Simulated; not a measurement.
# Ni: a trial structure relaxed

Aim: relax Ni from this start, structure reported for this formula (Fm-3m, No. 225), and see where it ends.

Computed with an electronic-structure code (DFT r2SCAN, scalar-relativistic, plane waves, PAW, unless a step's input says otherwise).

3 further runs of the same task are left out: 3 set aside as unsound or not needed.

## 1. The system as given

The structure is cubic, space group Fm-3m (No. 225). Conventional cell: a = 3.536 Å, b = 3.536 Å, c = 3.536 Å, α = 90.00°, β = 90.00°, γ = 90.00°. Ni (site symmetry m-3m) has 12 Ni at 2.50 Å as nearest neighbours.

Structure file:

```
CELL_PARAMETERS angstrom
0.00000 1.76795 1.76795
1.76795 0.00000 1.76795
1.76795 1.76795 0.00000
ATOMIC_POSITIONS crystal
Ni 0.00000 0.00000 0.00000
```

## 2. Probe: one point at the start

input.yaml reads:

```yaml
crystal:
  lattice:
    - [0.0, 1.76795, 1.76795]
    - [1.76795, 0.0, 1.76795]
    - [1.76795, 1.76795, 0.0]
  atoms:
    - { symbol: Ni, position: [0.0, 0.0, 0.0], spin: 2.0 }
basis:
  ecutwfc: 500
kpoints:
  mp_grid: { grid: [8, 8, 8] }
hamiltonian:
  xc: r2scan
scf:
  occupations: { method: gaussian, width: 0.1 }
  lower_state_search: "off"
output:
  forces: true
  stress: true
  eigenvalues: true
  populations: true
magnetization:
  spin_polarized: true
```

What it wrote, shortened:

```text
[...]
this state was not tested for a lower state beside it, because the mixer in use, unlike msr1, does not test its closes by its own steps (another_mixer; see scf.mixing.algorithm and scf.lower_state_search)
SCF converged after 12 iterations
Magnetization: 0.6992 μB (9.3496 up, 8.6504 down)
Absolute magnetization: 0.8833 μB (∫|ρ↑−ρ↓|, with the PAW one-centre terms)
Spin contamination: 0.0204 ħ² per cell (⟨S²⟩ above its minimum at these occupations)
Per-site moments (μB) at R_I (Å): [(0.7708127794388153, 1.0313567828839743)]
Free energy (F): -5845.277141 eV
[...]
E sigma→0 (E₀):  -5845.273301 eV
Entropy (-TS):   -0.007679 eV (-7.679 meV/atom)
Fermi energy:    17.789492 eV
[...]
--- Forces (eV/Å), atoms counted from 1 ---
  atom   1  Ni    -0.00000000     0.00000000     0.00000000
[...]
--- Stress (GPa, compression-positive) ---
      -10.203720       0.000000       0.000000
        0.000000     -10.203720      -0.000000
        0.000000       0.000000     -10.203720
  P = ⅓ Tr σ = -10.2037 GPa (-102.037 kbar)
--- Band table (eV; the first three rows and the last of 58) ---
  k-point 0 ↑: bands = ["-89.9569", "-48.7384", "-48.7384", "-48.7384", "8.3535", "14.8352", "14.8352", "14.8352", "16.1215", "16.1215", "41.8985", "45.9674", "45.9674", "45.9674"]
[...]
--- Löwdin populations: 1 site ---
  site symbol       q [e]    m [muB]
     0     Ni     17.7735     0.7525
  spilling = 0.012585 (of n_electrons = 18.000000)
```

Wall time 1.9 s (1 thread of an x86-64 CPU, shared host); peak memory 0.32 GiB.

By site:

```
atom  moment in the atom's sphere (μB)  Löwdin electrons
 Ni1                              0.77             17.77
```

The Löwdin counts miss 0.23 of the 18 electrons, which the atomic orbitals do not span, so they are no charges.

From the probe: pressure -10.2 GPa, largest force 0.00 eV/Å, gap on this mesh none (metal). With stress or forces this large, a rough relaxation on a coarse mesh goes ahead of the careful one.

## 3. A loose first relaxation

Edit input.yaml of step 2 so:

```diff
@@ -6,3 +6,3 @@
   atoms:
-    - { symbol: Ni, position: [0.0, 0.0, 0.0], spin: 2.0 }
+    - { symbol: Ni, position: [0.0, 0.0, 0.0], spin: 0.85 }
 basis:
@@ -23 +23,6 @@
   spin_polarized: true
+relax:
+  adjacent_minimum: "off"
+  f_tol: 0.04
+  max_steps: 70
+  cell: { stress_tol: 0.4 }
```

What it wrote:

```text
Warning: RAYON_NUM_THREADS=1 ignored (pool sized by the plan → 1); use --threads N
Engine: dft, x86_64-unknown-linux-gnu
Pseudopotentials: kind: paw
Pseudopotential: Ni, paw, valence charge 18, recommended cutoff 500 eV (meta_gga), Ni.paw
Functional definition: r2SCAN
  parameter k0 = 0.174
  parameter k1 = 0.065
  parameter a1 = 4.9479
  exchange = r2scan_x(k0 = k0, k1 = k1, a1 = a1)
  correlation = r2scan_c
Crystal: 1 atoms, lattice volume = 11.052 Å³
Basis set: ecut = 500 eV, 283 PW (Γ), exchange–correlation on 80×80×80 points (64 copies of the dense FFT grid, shifted against one another)
Bands: 14, of which v1, the nominal top of the filled ones, is band 9 counted from 1 (8 counted from 0)
Symmetry: 48 space group operations
Space group: Fm-3m (ITA 225), of the structure as read, at distance tolerance 2.2e-5 Å
Magnetic group: BNS 225.116 (UNI 1618), of the structure as read, at distance tolerance 2.2e-5 Å
k-points: 29 of 512
Non-local potential: Ni, projectors of the file, l = 0: 3, l = 1: 2, l = 2: 3, l = 3: 1
PAW form: soft (Blöchl's): semilocal exchange-correlation on the pseudo side does not see the compensation charge
PAW frozen core: Ni, regenerated for the run's functional (the file was generated under x = pbe(κ = 0.804, μ = 0.2195149727645171), c = pbe(β = 0.06672455060314922))
PAW one-centre angular grid: Ni, 590 points (default); XC on 160 Gauss nodes
Initial density: superposition of atomic densities (chi_scale 0.1, normalization cell)
Starting moments: Σ|m| = 0.85 μB on 1 of 1 site
Initial wavefunctions: pseudopotential atomic-orbital guess
Functional: x = r2scan, c = r2scan; τ floored in thin density (d = 2e-4 eV/Å³)
iter 1 solved again at ethr=8.26e-4 eV; its pass at ethr=3.10e-3 eV (dr2=1.49e-1 eV) is discarded
SCF iter   1: F=-5845.186419 eV  HF=-5845.130711 eV  |F-HF|=5.57e-2  |Δ(HF+E_count)|=         —  Δρ=3.02e-2 (↑3.02e-2 ↓2.58e-2)  dr2=1.47e-1  dr2_τ=6.82e-3  dr2_m=9.26e-3  M=0.699 μB ∫|m|=0.741 μB  β_m=0.30  ethr=8.26e-4  ⟨swp⟩=1.0  Hψ=5988  notcnv=0
preconditioner: auto → none  [metal: Δε(μ)=0.054 eV  Ē_g=17.480 eV  σ=0.100 eV  W_gap=0.30  n_scr=0 (ndim 8)  ℏωp=35.3 eV  f_vac=0.000  D(μ)=1.83/eV (n_scr^D=26)]
SCF iter   2: F=-5845.250549 eV  HF=-5845.211599 eV  |F-HF|=3.89e-2  |Δ(HF+E_count)|=   8.09e-2  Δρ=1.46e-2 (↑8.81e-3 ↓1.46e-2)  dr2=3.05e-3  dr2_τ=4.78e-4  dr2_m=8.79e-3  M=0.699 μB ∫|m|=0.768 μB  β_m=0.30  ethr=8.19e-4  ⟨swp⟩=3.1  Hψ=1708  notcnv=0  κ⁻¹=1.0e0(r=1)
SCF iter   3: F=-5845.259894 eV  HF=-5845.234394 eV  |F-HF|=2.55e-2  |Δ(HF+E_count)|=   2.28e-2  Δρ=1.31e-2 (↑1.31e-2 ↓1.18e-2)  dr2=1.18e-2  dr2_τ=1.40e-4  dr2_m=7.28e-3  M=0.699 μB ∫|m|=0.783 μB  β_m=1.00  ethr=1.70e-5  ⟨swp⟩=2.0  Hψ=1805  notcnv=0  κ⁻¹=1.3e-3(r=2)
SCF iter   4: F=-5845.268742 eV  HF=-5845.256859 eV  |F-HF|=1.19e-2  |Δ(HF+E_count)|=   2.25e-2  Δρ=9.80e-3 (↑2.34e-3 ↓9.80e-3)  dr2=3.57e-3  dr2_τ=4.57e-5  dr2_m=3.54e-3  M=0.699 μB ∫|m|=0.829 μB  β_m=1.00  ethr=1.70e-5  ⟨swp⟩=2.1  Hψ=2010  notcnv=0  defer=3  κ⁻¹=2.6e-4(r=3)
SCF iter   5: F=-5845.273356 eV  HF=-5845.257493 eV  |F-HF|=1.59e-2  |Δ(HF+E_count)|=   6.34e-4  Δρ=2.73e-3 (↑2.51e-3 ↓2.73e-3)  dr2=1.61e-4  dr2_τ=1.04e-5  dr2_m=4.91e-4  M=0.699 μB ∫|m|=0.845 μB  β_m=1.00  ethr=1.70e-5  ⟨swp⟩=2.4  Hψ=1864  notcnv=0  defer=5  κ⁻¹=7.2e-6(r=4)
SCF iter   6: F=-5845.274708 eV  HF=-5845.262965 eV  |F-HF|=1.17e-2  |Δ(HF+E_count)|=   5.47e-3  Δρ=2.96e-3 (↑2.25e-3 ↓2.96e-3)  dr2=2.81e-4  dr2_τ=8.18e-6  dr2_m=1.34e-4  M=0.699 μB ∫|m|=0.854 μB  β_m=1.20  ethr=8.96e-7  ⟨swp⟩=2.1  Hψ=1626  notcnv=0  defer=6
Mixer restart at iter 6: flushing history
spin-set hold released at iteration 6 (site moments contracting): the magnetisation degrees of freedom join the quasi-Newton model from the next iteration; the mixer history was flushed
SCF iter   7: F=-5845.275638 eV  HF=-5845.267565 eV  |F-HF|=8.07e-3  |Δ(HF+E_count)|=   4.60e-3  Δρ=2.52e-3 (↑1.67e-3 ↓2.52e-3)  dr2=2.39e-4  dr2_τ=5.47e-6  dr2_m=3.97e-5  M=0.699 μB ∫|m|=0.861 μB  β_m=1.20  ethr=8.96e-7  ⟨swp⟩=2.0  Hψ=1535  notcnv=0  defer=6  κ⁻¹=1.0e0(r=1)
SCF iter   8: F=-5845.276178 eV  HF=-5845.270952 eV  |F-HF|=5.23e-3  |Δ(HF+E_count)|=   3.39e-3  Δρ=1.99e-3 (↑1.44e-3 ↓1.99e-3)  dr2=1.39e-4  dr2_τ=4.12e-6  dr2_m=2.18e-5  M=0.699 μB ∫|m|=0.865 μB  β_m=1.20  ethr=8.96e-7  ⟨swp⟩=2.1  Hψ=1499  notcnv=0  defer=6  κ⁻¹=1.3e-1(r=2)
SCF iter   9: F=-5845.277116 eV  HF=-5845.277034 eV  |F-HF|=8.24e-5  |Δ(HF+E_count)|=   6.08e-3  Δρ=4.49e-4 (↑4.49e-4 ↓3.55e-4)  dr2=1.69e-5  dr2_τ=5.41e-7  dr2_m=5.99e-7  M=0.699 μB ∫|m|=0.880 μB  β_m=1.20  ethr=7.74e-7  ⟨swp⟩=2.1  Hψ=1573  notcnv=0  defer=6  κ⁻¹=1.8e-2(r=3)
SCF iter  10: F=-5845.277139 eV  HF=-5845.277108 eV  |F-HF|=3.06e-5  |Δ(HF+E_count)|=   7.42e-5  Δρ=6.81e-5 (↑6.81e-5 ↓4.50e-5)  dr2=7.26e-7  dr2_τ=2.59e-8  dr2_m=3.58e-8  M=0.699 μB ∫|m|=0.883 μB  β_m=1.20  ethr=9.38e-8  ⟨swp⟩=2.1  Hψ=1411  notcnv=0  defer=6  κ⁻¹=7.8e-3(r=4)
SCF iter  11: F=-5845.277140 eV  HF=-5845.277125 eV  |F-HF|=1.46e-5  |Δ(HF+E_count)|=   1.74e-5  Δρ=3.21e-5 (↑3.21e-5 ↓2.76e-5)  dr2=1.89e-7  dr2_τ=5.44e-9  dr2_m=6.92e-9  M=0.699 μB ∫|m|=0.883 μB  β_m=1.20  ethr=4.03e-9  ⟨swp⟩=2.3  Hψ=1330  notcnv=0  defer=6  κ⁻¹=2.7e-4(r=5)
SCF iter  12: F=-5845.277141 eV  HF=-5845.277140 eV  |F-HF|=1.10e-6  |Δ(HF+E_count)|=   1.45e-5  Δρ=2.78e-5 (↑1.81e-5 ↓2.78e-5)  dr2=1.50e-7  dr2_τ=1.62e-10  dr2_m=3.14e-9  M=0.699 μB ∫|m|=0.882 μB  β_m=1.20  ethr=5.56e-10  ⟨swp⟩=7.9  Hψ=4274  notcnv=0  κ⁻¹=6.3e-5(r=6)
SCF iter  13: F=-5845.277141 eV  HF=-5845.277141 eV  |F-HF|=1.33e-8  |Δ(HF+E_count)|=   1.15e-6  Δρ=2.20e-5 (↑1.92e-5 ↓2.20e-5)  dr2=1.23e-7  dr2_τ=8.60e-11  dr2_m=5.20e-10  M=0.699 μB ∫|m|=0.882 μB  β_m=1.20  ethr=8.34e-10  ⟨swp⟩=2.1  Hψ=1281  notcnv=0  κ⁻¹=1.1e-5(r=7)
SCF iter  14: F=-5845.277141 eV  HF=-5845.277141 eV  |F-HF|=2.43e-9  |Δ(HF+E_count)|=   8.90e-9  Δρ=4.08e-6 (↑1.54e-6 ↓4.08e-6)  dr2=2.17e-9  dr2_τ=6.18e-12  dr2_m=2.45e-10  M=0.699 μB ∫|m|=0.882 μB  ethr=5.56e-10  ⟨swp⟩=3.5  Hψ=2984  notcnv=0
SCF 1 converged in 14 iterations: F = -5845.277141 eV  dr2 = 2.17e-9
relax step   1: F+E_penalty+E_count = -5845.27714106 eV  Δ(F+E_penalty+E_count) = +0.000e0 eV  max|allowed force component| = 0.000e0 eV/Å  Δτ_max = 0.0000 Å  P = -10.203 GPa  Ω = 11.052 Å³  (14 SCF iters, dr2 threshold 1.00e-7 eV, accepted)
[... 15 lines left out ...]
relax step   2: F+E_penalty+E_count = -5845.29169751 eV  Δ(F+E_penalty+E_count) = -1.456e-2 eV  max|allowed force component| = 0.000e0 eV/Å  Δτ_max = 0.0000 Å  P = -5.154 GPa  Ω = 10.758 Å³  energy of the carried Pulay correction = +3.320e-4 eV  (8 SCF iters, dr2 threshold 1.00e-7 eV, accepted)
[... 12 lines left out ...]
relax step   3: F+E_penalty+E_count = -5845.29621648 eV  Δ(F+E_penalty+E_count) = -4.519e-3 eV  max|allowed force component| = 0.000e0 eV/Å  Δτ_max = 0.0000 Å  P = +0.586 GPa  Ω = 10.473 Å³  energy of the carried Pulay correction = +6.616e-4 eV  (8 SCF iters, dr2 threshold 1.00e-7 eV, accepted)
[... 8 lines left out ...]
relax step   4: F+E_penalty+E_count = -5845.29623384 eV  Δ(F+E_penalty+E_count) = -1.737e-5 eV  max|allowed force component| = 0.000e0 eV/Å  Δτ_max = 0.0000 Å  P = -0.004 GPa  Ω = 10.501 Å³  energy of the carried Pulay correction = +6.297e-4 eV  (4 SCF iters, dr2 threshold 1.00e-7 eV, accepted)
[... 12 lines left out ...]
relax step   5: F+E_penalty+E_count = -5845.29566792 eV  Δ(F+E_penalty+E_count) = +5.659e-4 eV  max|allowed force component| = 0.000e0 eV/Å  Δτ_max = 0.0000 Å  P = -0.066 GPa  Ω = 10.501 Å³  stress off target by 6.64e-2 GPa  SCF on the basis re-selected at this cell (its energy is not comparable with the rows above)  (7 SCF iters)
basis re-selected at this cell: Δ(F+E_penalty+E_count) = +5.659e-4 eV, ΔP = -0.062 GPa vs the last step (what re-selecting the basis moved, of the pressure what is left beyond the Pulay correction that the steps carried, after the strain that the cell walked since its last selection, with what the two solves' SCF thresholds leave and, on support functions, any second-order correction that the steps lacked; it is no measure of the basis error at this ecutwfc). The dense FFT grid was sized anew with the basis: this SCF ran on 18×18×18 points, the steps before it on 20×20×20, so part of this shift can come from that change (see relax.cell in the input reference). This SCF's stress stands 6.64e-2 GPa from its target on what of the cell is left free (relax.cell.stress_tol is 4.00e-1 GPa) and its largest allowed force component is 0.00e0 eV/Å (relax.f_tol is 4.00e-2 eV/Å): within both
SCF converged after 7 iterations
Stability not checked: this state was not tested for a lower state beside it, because the mixer in use, unlike msr1, does not test its closes by its own steps (another_mixer; see scf.mixing.algorithm and scf.lower_state_search)
Magnetization: 0.6992 μB (9.3496 up, 8.6504 down)
Absolute magnetization: 0.8683 μB (∫|ρ↑−ρ↓|, with the PAW one-centre terms)
Spin contamination: 0.0179 ħ² per cell (⟨S²⟩ above its minimum at these occupations)
Per-site moments (μB) at R_I (Å): [(0.7663811206778393, 1.0139139560145893)]
Free energy (F): -5845.295668 eV
Harris-Foulkes:  -5845.295668 eV  (|F-HF|=1.09e-11)
Internal energy: -5845.288367 eV  (E = F + TS)
E sigma→0 (E₀):  -5845.292017 eV
Entropy (-TS):   -0.007301 eV (-7.301 meV/atom)
Fermi energy:    18.953460 eV
--- Per-component energies (eV) ---
  E_band       = -297.164231
  E_kinetic    = 282.335887
  E_local      = -3384.331507  (includes V_loc(G=0)·N_el)
  E_nonlocal   = 640.086792
  E_hartree    = 1416.630078
  E_xc         = -78.980987
  E_vxc        = -117.269086  (∫ρ·V_xc dr)
  E_paw        = -1643.916923  (= ΣΔE_a)
  E_vpaw       = -559.945546  (= ΣTr[D̂ρ^β])
  E_aug_tail   = 0.000240  (compensation charges beyond the density's cutoff)
  E_vtau       = 8.699092  (kinetic-family band-sum trace: ∫τ·v_τ [+ j·A + Jᵃ·Aᵃ] dr)
  E_ewald      = -3076.811881
  E_core_change = -0.300069  (= ΣΔE_core)
  E_smearing   = -0.007301  (= −TS)
  E_closure    = 0.000000  (closes the sum)
  Σ components = -5845.295668   (vs F -5845.295668, Δ=0.00e0)
--- Forces (eV/Å), atoms counted from 1 ---
  atom   1  Ni    -0.00000000     0.00000000    -0.00000000
  max |Σ_I F_I| component: 3.70e-32 eV/Å
--- Stress (GPa, compression-positive) ---
       -0.066369      -0.000000       0.000000
       -0.000000      -0.066369      -0.000000
       -0.000000      -0.000000      -0.066369
  P = ⅓ Tr σ = -0.0664 GPa (-0.664 kbar)
--- Band table (eV; the first three rows and the last of 58) ---
  k-point 0 ↑: bands = ["-88.8709", "-47.6283", "-47.6283", "-47.6283", "9.1503", "15.8807", "15.8807", "15.8807", "17.2439", "17.2439", "43.4953", "47.9753", "47.9753", "47.9753"]
  k-point 1 ↑: bands = ["-88.8650", "-47.6655", "-47.6336", "-47.6336", "9.7922", "15.7305", "16.0105", "16.0105", "17.1970", "17.1970", "40.6275", "44.7385", "46.7998", "46.7998"]
  k-point 2 ↑: bands = ["-88.8509", "-47.7550", "-47.6464", "-47.6464", "11.5084", "15.5614", "16.1486", "16.1486", "17.2882", "17.2882", "34.0191", "43.6629", "45.6316", "45.6316"]
  k-point 28 ↓: bands = ["-87.5224", "-46.5289", "-46.5289", "-46.4533", "14.9867", "16.2128", "16.2128", "17.8737", "19.4999", "27.1339", "27.1339", "29.4175", "30.9994", "50.7259"]
--- Relaxed structure (4 steps of the walk, 4 accepted, 1 SCFs on fresh bases) ---
  F+E_penalty+E_count = -5845.29566792 eV   max|allowed force component| = 0.000e0 eV/Å   (the final SCF, on the basis selected at the relaxed cell)
  cell:  # Å, volume = 10.5007 Å³
    - [-1.0095205831402293e-33, 1.7380495365759878, 1.7380495365759878]
    - [1.7380495365759878, -8.407363863049815e-34, 1.7380495365759878]
    - [1.7380495365759878, 1.7380495365759878, 2.2610713395974175e-34]
  atoms:
    - { symbol: Ni, position: [0.0, 0.0, 0.0] }
--- Löwdin populations: 1 site ---
  site symbol       q [e]    m [muB]
     0     Ni     17.7748     0.7491
  spilling = 0.012509 (of n_electrons = 18.000000)
```

Run time: 6.5 s. Hardware: 1 thread of an x86-64 CPU, shared host; peak memory 0.33 GiB.

The steps of the relaxation:

```csv
step,energy from step 1 (eV/cell),largest force component (eV/Å),pressure (GPa),volume (Å³)
1,0.0000,0.0000,-10.20,11.05
2,-0.0146,0.0000,-5.15,10.76
3,-0.0191,0.0000,0.59,10.47
4,-0.0191,0.0000,0.00,10.50
5,-0.0185,0.0000,-0.07,10.50
```

Step 1 is the start. Step 5 repeats the geometry before it on a plane-wave basis chosen anew for that cell, so its energy need not be comparable with the rows above.

Lengths and angles in the start's conventional setting:

|  | before | after | change |
| --- | --- | --- | --- |
| a (Å) | 3.536 | 3.476 | -1.7 % |
| b (Å) | 3.536 | 3.476 | -1.7 % |
| c (Å) | 3.536 | 3.476 | -1.7 % |
| volume (Å³/atom) | 11.05 | 10.50 | -5.0 % |
| shortest distance (Å) | 2.500 | 2.458 | -1.7 % |
| space group (0.01 Å) | Fm-3m | Fm-3m | same |

Forces and stress were held to the start's 48 operations: a distortion of lower symmetry was not tested.

Site by site:

```
atom  moment in the atom's sphere (μB)  Löwdin electrons
 Ni1                              0.77             17.77
```

The Löwdin counts miss 0.23 of the 18 electrons, which the atomic orbitals do not span, so they are no charges.

## 4. Relaxing cell and atoms

input.yaml reads:

```yaml
crystal:
  lattice:
    - [0.0, 1.7380495366, 1.7380495366]
    - [1.7380495366, 0.0, 1.7380495366]
    - [1.7380495366, 1.7380495366, 0.0]
  atoms:
    - { symbol: Ni, position: [0.0, 0.0, 0.0], spin: 0.84 }
basis:
  ecutwfc: 500
kpoints:
  mp_grid: { grid: [28, 28, 28] }
hamiltonian:
  xc: r2scan
scf:
  occupations: { method: gaussian, width: 0.1 }
output:
  forces: true
  stress: true
  eigenvalues: true
  populations: true
magnetization:
  spin_polarized: true
relax:
  adjacent_minimum: "off"
  f_tol: 0.01
  max_steps: 80
  cell: { stress_tol: 0.05 }
```

What it wrote, shortened:

```text
Warning: RAYON_NUM_THREADS=1 ignored (pool sized by the plan → 1); use --threads N
[...]
[... 3 set-up lines as earlier in the session ...]
[...]
Crystal: 1 atoms, lattice volume = 10.501 Å³
Basis set: ecut = 500 eV, 283 PW (Γ), exchange–correlation on 72×72×72 points (64 copies of the dense FFT grid, shifted against one another)
Bands: 14, of which v1, the nominal top of the filled ones, is band 9 counted from 1 (8 counted from 0)
[... 2 set-up lines as earlier in the session ...]
Magnetic group: BNS 225.116 (UNI 1618), of the structure as read, at distance tolerance 2.2e-5 Å
k-points: 624 of 21952
[...]
Starting moments: Σ|m| = 0.84 μB on 1 of 1 site
[...]
        0.001645      -0.000000      -0.000000
       -0.000000       0.001645      -0.000000
       -0.000000      -0.000000       0.001645
  P = ⅓ Tr σ = 0.0016 GPa (0.016 kbar)
--- Band table (eV; the first three rows and the last of 1248) ---
  k-point 0 ↑: bands = ["-88.9312", "-47.6886", "-47.6886", "-47.6886", "9.1245", "15.8272", "15.8272", "15.8272", "17.1882", "17.1882", "43.4578", "47.9213", "47.9213", "47.9213"]
[...]
--- Relaxed structure (3 steps of the walk, 3 accepted, 1 SCFs on fresh bases) ---
  F+E_penalty+E_count = -5845.29303913 eV   max|allowed force component| = 0.000e0 eV/Å   (the final SCF, on the basis selected at the relaxed cell)
  cell:  # Å, volume = 10.5138 Å³
    - [2.0301872943568366e-34, 1.7387737102515808, 1.7387737102515808]
    - [1.7387737102515808, 3.4951067538143182e-34, 1.7387737102515808]
    - [1.7387737102515808, 1.7387737102515808, 3.5030682726157174e-34]
  atoms:
    - { symbol: Ni, position: [0.0, 0.0, 0.0] }
--- Löwdin populations: 1 site ---
  site symbol       q [e]    m [muB]
     0     Ni     17.7758     0.7803
  spilling = 0.012457 (of n_electrons = 18.000000)
```

Run time: 77 s. Hardware: 1 thread of an x86-64 CPU, shared host; peak memory 0.56 GiB.

Step by step:

| step | E - E(step 1) (eV/cell) | largest force component (eV/Å) | pressure (GPa) | volume (Å³) |
| --- | --- | --- | --- | --- |
| 1 | 0.0000 | 0.0000 | 0.28 | 10.50 |
| 2 | 0.0000 | 0.0000 | 0.14 | 10.51 |
| 3 | 0.0000 | 0.0000 | 0.00 | 10.51 |
| 4 | 0.0000 | 0.0000 | 0.00 | 10.51 |

Step 1 is the start. Step 4 repeats the geometry before it on a plane-wave basis chosen anew for that cell, so its energy need not be comparable with the rows above.

Lengths and angles in the start's conventional setting:

|  | before | after | change |
| --- | --- | --- | --- |
| a (Å) | 3.476 | 3.478 | 0.0 % |
| b (Å) | 3.476 | 3.478 | 0.0 % |
| c (Å) | 3.476 | 3.478 | 0.0 % |
| volume (Å³/atom) | 10.50 | 10.51 | +0.1 % |
| shortest distance (Å) | 2.458 | 2.459 | 0.0 % |
| space group (0.01 Å) | Fm-3m | Fm-3m | same |

Forces and stress were held to the start's 48 operations: a distortion of lower symmetry was not tested.

Site by site:

```
atom  moment in the atom's sphere (μB)  Löwdin electrons
 Ni1                              0.80             17.78
```

The Löwdin counts miss 0.22 of the 18 electrons, which the atomic orbitals do not span, so they are no charges.

## 5. Results

| quantity | value |
| --- | --- |
| cell (conventional) | a = 3.478 Å, b = 3.478 Å, c = 3.478 Å, α = 90.00°, β = 90.00°, γ = 90.00° |
| space group | Fm-3m (No. 225) |
| volume | 10.51 Å³/atom |
| gap on the mesh | none (metal) |
| largest moment | 0.80 μB |

What this shows: The space group stayed Fm-3m, and from the first guess the volume went from 11.05 to 10.51 Å³/atom. Other magnetic orders or occupations could lie lower; they were not searched in full. 
